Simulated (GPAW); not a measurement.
Runs of GPAW 26.7.0 on MnCo. The structure is cubic, space group Pm-3m (No. 221). The conventional cell has a = 2.854 Å, b = 2.854 Å, c = 2.854 Å, α = 90.00°, β = 90.00°, γ = 90.00°. Co (site symmetry m-3m) has 8 Mn at 2.47 Å as nearest neighbours. Around Mn (site symmetry m-3m) lie 8 Co at 2.47 Å. The cell comes from a database or a generator and needn't be the stable form of this composition.

| U | pressure (GPa) | moment (μB) |
| --- | --- | --- |
| Co d U = 4 eV | (a) | 4.09 |
| Co d U = 3 eV | -6.7 | (b) |
| Co d U = 6 eV | 0.5 | 4.18 |
| Co d U = 1 eV | -8.8 | 4.05 |
| Co d U = 2 eV | -8.3 | 4.06 |

Alike in all rows: task band structure; level PBEsol+U; potentials or basis PAW data sets generated in the run's folder for this functional, pw; spin collinear, ferromagnetic start; cell as given; k mesh 9 × 9 × 9; cutoff (eV) 600; smearing fermi-dirac 0.05 eV.

Question: Fill in the values left out.

Answer: (a) -4.6; (b) 4.08.

Caveats: the U is typed as a test and isn't derived for this compound.

Timing: 5 timed runs behind this (PBEsol+U band structure; inputs of 2 atoms) needed 1.7 min of wall time each, on one thread of Arm Neoverse V1. The hosts were shared with other jobs, which can slow a run.
